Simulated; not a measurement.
A run of the program:

Contents of input.yaml:

```yaml
crystal:
  lattice:
    - [2.7094150211, 0.0, 0.0]
    - [-1.3547075106, 2.3464222377, 0.0]
    - [0.0, 0.0, 4.2983681]
  atoms:
    - { symbol: Rh, position: [0.6666666667, 0.3333333333, 0.0] }
    - { symbol: Ru, position: [0.0, 0.0, 0.5] }
hamiltonian:
  xc: pbesol
  pseudopotentials: { kind: paw_fr }
magnetization:
  noncollinear: true
  spin_orbit: true
kpoints:
  mp_grid: { grid: [11, 11, 6] }
  band_path:
    path:
      - [[0.0, 0.0, 0.0], [0.5, 0.0, 0.0], [0.3333333333, 0.3333333333, 0.0], [0.0, 0.0, 0.0], [0.0, 0.0, 0.5], [0.5, 0.0, 0.5], [0.3333333333, 0.3333333333, 0.5], [0.0, 0.0, 0.5]]
      - [[0.5, 0.0, 0.5], [0.5, 0.0, 0.0]]
      - [[0.3333333333, 0.3333333333, 0.0], [0.3333333333, 0.3333333333, 0.5]]
    npoints: 14
scf:
  occupations: { method: fermi_dirac, width: 0.05 }
  n_extra_bands: 6
output:
  forces: true
  stress: true
  eigenvalues: true
  fatbands: false
```

Potentials or basis: built-in PAW.

Launch:

```console
$ dft run input.yaml --threads 2 --pin off --max-ram 5632MiB --backend cpu --events-out ev --progress --plain --runs-dir out
```

Hardware: 2 threads of Arm Neoverse N1, with other jobs on the host.

Q: How long does it take, and how much memory?

A: Wall time 30 s on 2 threads of Arm Neoverse N1 (shared host), peak memory 0.48 GiB. Counts: scf iterations 9, plane waves 537, k points 64, bands 39.
